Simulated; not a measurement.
# ZnSe2: a test of stability by relaxation

Aim: for ZnSe2, break the symmetry and see whether a relaxation comes back.

Computed with an electronic-structure code (DFT PBEsol, scalar-relativistic, plane waves, PAW, unless a step's input says otherwise).

2 further runs of the same task are left out: 2 set aside as unsound or not needed.

## 1. The starting structure

The structure is cubic, space group Pa-3 (No. 205). Conventional cell: a = 6.239 Å, b = 6.239 Å, c = 6.239 Å, α = 90.00°, β = 90.00°, γ = 90.00°. Zn (site symmetry -3) is surrounded by 6 Se at 2.62 Å. Se (site symmetry 3) has 1 Se at 2.38 Å and 3 Zn at 2.62 Å as nearest neighbours.

Structure file:

```cif
data_structure
_symmetry_space_group_name_H-M 'Pa-3'
_symmetry_Int_Tables_number 205
_cell_length_a 6.2392
_cell_length_b 6.2392
_cell_length_c 6.2392
_cell_angle_alpha 90.000
_cell_angle_beta 90.000
_cell_angle_gamma 90.000
_cell_volume 242.88
loop_
_atom_site_label
_atom_site_type_symbol
_atom_site_symmetry_multiplicity
_atom_site_Wyckoff_symbol
_atom_site_fract_x
_atom_site_fract_y
_atom_site_fract_z
_atom_site_occupancy
Zn1 Zn 4 a 0.50000 0.50000 0.00000 1
Se1 Se 8 c 0.10996 0.89004 0.39004 1
```

It goes back to an entry of the Materials Project, which need not be the stable form.

This cell was relaxed beforehand with the same method: volume 20.24 Å³/atom, gap on the mesh 0.72 eV.

## 2. Zero of energy

The reference gives a free energy of -56521.3516 eV, pressure -0.01 GPa, largest force 0.000 eV/Å and gap on the mesh 0.72 eV. It was computed beforehand with the settings of the runs below.

## 3. The disturbance

All atoms moved at random, sigma 0.15 Å a component. Displacements in the unstrained cell, with the mean shift removed:

| atom | ux (Å) | uy (Å) | uz (Å) |
| --- | --- | --- | --- |
| Zn1 | -0.043 | -0.153 | 0.268 |
| Zn2 | -0.064 | -0.146 | -0.032 |
| Zn3 | 0.148 | 0.099 | -0.106 |
| Zn4 | -0.210 | -0.142 | -0.055 |
| Se5 | -0.295 | 0.225 | -0.042 |
| Se6 | 0.071 | -0.054 | 0.213 |
| Se7 | 0.145 | -0.071 | 0.028 |
| Se8 | 0.165 | 0.108 | 0.031 |
| Se9 | 0.039 | -0.208 | 0.085 |
| Se10 | 0.034 | 0.189 | -0.193 |
| Se11 | 0.002 | -0.018 | -0.004 |
| Se12 | 0.007 | 0.171 | -0.192 |

## 4. The disturbed cell, one point

input.yaml

```yaml
crystal:
  lattice:
    - [6.2392186622, 0.0, 0.0]
    - [0.0, 6.2392186622, 0.0]
    - [0.0, 0.0, 6.2392186622]
  atoms:
    - { symbol: Zn, position: [0.4930778589, 0.47552682, 0.0429429882] }
    - { symbol: Zn, position: [0.4897801556, -0.0234376195, 0.4948562364] }
    - { symbol: Zn, position: [0.0237337766, 0.5158437367, 0.4829943687] }
    - { symbol: Zn, position: [-0.033586559, -0.0227150734, -0.0088004411] }
    - { symbol: Se, position: [0.0626705301, 0.9260341562, 0.3832574296] }
    - { symbol: Se, position: [0.9014800977, 0.3814176604, 0.1441515979] }
    - { symbol: Se, position: [0.4132436511, 0.0986398153, 0.8945739616] }
    - { symbol: Se, position: [0.6364289787, 0.6272516017, 0.6148738975] }
    - { symbol: Se, position: [0.8963433961, 0.0766927433, 0.6236482258] }
    - { symbol: Se, position: [0.1154296131, 0.6402738797, 0.8590690554] }
    - { symbol: Se, position: [0.6103099189, 0.8871010031, 0.1092429945] }
    - { symbol: Se, position: [0.3910885824, 0.4173712763, 0.3591896856] }
basis:
  ecutwfc: 420
kpoints:
  mp_grid: { grid: [4, 4, 4] }
hamiltonian:
  xc: pbesol
scf:
  occupations: { method: gaussian, width: 0.05 }
output:
  forces: true
  stress: true
  eigenvalues: true
  write_density: true
  write_potential: true
  elf: true
  volumetric_format: npy
```

Launch:

```sh
> dft run input.yaml --threads 2 --pin off --max-ram 5120MiB --backend cpu --events-out ev --progress --plain --runs-dir out
```

The log of the run (excerpt; [...] marks lines left out):

```text
Warning: RAYON_NUM_THREADS=2 ignored (pool sized by the plan → 2); use --threads N
[...]
Pseudopotentials: kind: paw
Pseudopotential: Zn, paw, valence charge 12, recommended cutoff 420 eV (normal), Zn.paw
Pseudopotential: Se, paw, valence charge 16, recommended cutoff 420 eV (normal), Se.paw
Functional definition: PBEsol
[...]
Crystal: 12 atoms, lattice volume = 242.879 Å³
Basis set: ecut = 420 eV, 4729 PW (Γ), exchange–correlation on 90×90×90 points (8 copies of the dense FFT grid, shifted against one another)
Bands: 106, of which v1, the nominal top of the filled ones, is band 88 counted from 1 (87 counted from 0)
Symmetry: 1 space group operations
Space group: P1 (ITA 1), of the structure as read, at distance tolerance 6.2e-5 Å
k-points: 36 of 64 (time reversal used)
[...]
SCF iter   1: F=—  HF=-56518.193627 eV  |F-HF|=—  |Δ(HF+E_count)|=         —  Δρ=3.95e-3  dr2=5.01e-2  ethr=1.77e-3  ⟨swp⟩=6.0  Hψ=13505  notcnv=0  defer=47
[...]
SCF iter   8: F=-56518.180633 eV  HF=-56518.180633 eV  |F-HF|=7.41e-8  |Δ(HF+E_count)|=   3.13e-8  Δρ=4.91e-6  dr2=6.94e-8  ethr=5.68e-11  ⟨swp⟩=13.4  Hψ=30789  notcnv=0
[...]
SCF converged after 8 iterations
Free energy (F): -56518.180633 eV
[...]
E sigma→0 (E₀):  -56518.178373 eV
Entropy (-TS):   -0.004521 eV (-0.377 meV/atom)
Fermi energy:    9.818428 eV
[...]
--- Forces (eV/Å), atoms counted from 1 ---
  atom   1  Zn     1.25151145     0.85766293    -3.74957247
  atom   2  Zn    -0.19564615     0.33137368     0.06044807
  atom   3  Zn    -0.23006144     0.35750338     0.40982670
  atom   4  Zn     0.59733368     0.43872600     0.23418772
  atom   5  Se     4.65380933    -3.57648859    -3.59846221
  atom   6  Se     0.05209469     0.45439832    -1.87754095
  atom   7  Se    -1.42658866     1.17544581    -1.00316424
  atom   8  Se    -0.90467540    -0.95195250    -0.46790314
[...]
--- Stress (GPa, compression-positive) ---
        4.426653      -3.449255      -3.661160
       -3.449255       3.312514       1.285737
       -3.661161       1.285737       9.035219
  P = ⅓ Tr σ = 5.5915 GPa (55.915 kbar)
--- Band table (eV; the first three rows and the last of 36) ---
[...]
```

It took 28 s on 2 threads of Intel Xeon 6975P-C (Granite Rapids), shared host; peak memory 1 GiB.

Density in a lattice plane of the grid's cell (edges 6.24 and 6.24 Å, at 0.077 of the third edge), which holds Se.

Ten even steps from ' ' (0.04 e/Å³) to '@' (31.33 e/Å³):
```
                  ::==::                        
                ..**@@++..                      
                ..--++--                        
                    ..                          
                                                
                                          ::::  
                                        --%%%%--
                                        --%%%%--
                                        ..::::..
                                                
                                                
                                                
                                                
                                                
                                                
                                                
                                                
                                                
                                                
                                                
```
Columns run along the first of these edges and rows up along the second, over one cell in 24 and 20 even steps from the bottom left corner. Atoms in the plane (fractional): Se at (0.41, 0.89), Se at (0.90, 0.62).

ELF in the same plane.

Ten even steps from ' ' (0.04) to '@' (0.86):
```
........--##@@@@%%**--==####**==::............  
........--##@@@@##--..--**##**==..    ..........
::::....::**@@@@%%++==++%%%%##==..    ..------::
**==::....==##%%@@%%%%@@@@%%##--    ::==**######
@@##++..  ..++##%%@@@@@@@@%%++..  ::++##%%@@@@@@
@@%%**::    ..==**######**==::..::++%%%%##****%%
%%%%**--      ..::----::::......==##@@%%++::::++
####++--..      ................==%%@@@@**::..==
####++--::......................--##@@@@%%++++**
##**++++==--::........    ......::++%%%%%%######
**********++--::........  ........--++**********
**####%%%%##==::......................::::--==++
##%%%%%%%%##==::..................        ..--++
##%%%%%%##**--..    ......::::--::..      ..--++
++**####++--..        ..::--==++==::..      ..--
----==--::..          ..--==******==::..    ..::
........        ......::--==++****++--..........
........  ..::==++++======++++++++++--::........
..........--**%%%%####******++======--::........
  ......::++@@@@@@%%########++==--::::........  
```
Columns run along the first of these edges and rows up along the second, over one cell in 24 and 20 even steps from the bottom left corner. Atoms in the plane (fractional): Se at (0.41, 0.89), Se at (0.90, 0.62).

Both are smooth fields of the valence electrons: close to the nuclei they are not physical.

Outside the cores ELF peaks at 0.88 in the shell around Se, 0.9 Å from Se; 0.86 on the Se–Zn line, 0.9 Å from Se; 0.86 beside Se, off the lines to its neighbours, 0.9 Å from Se.

(Continued in part 2 of 2.)
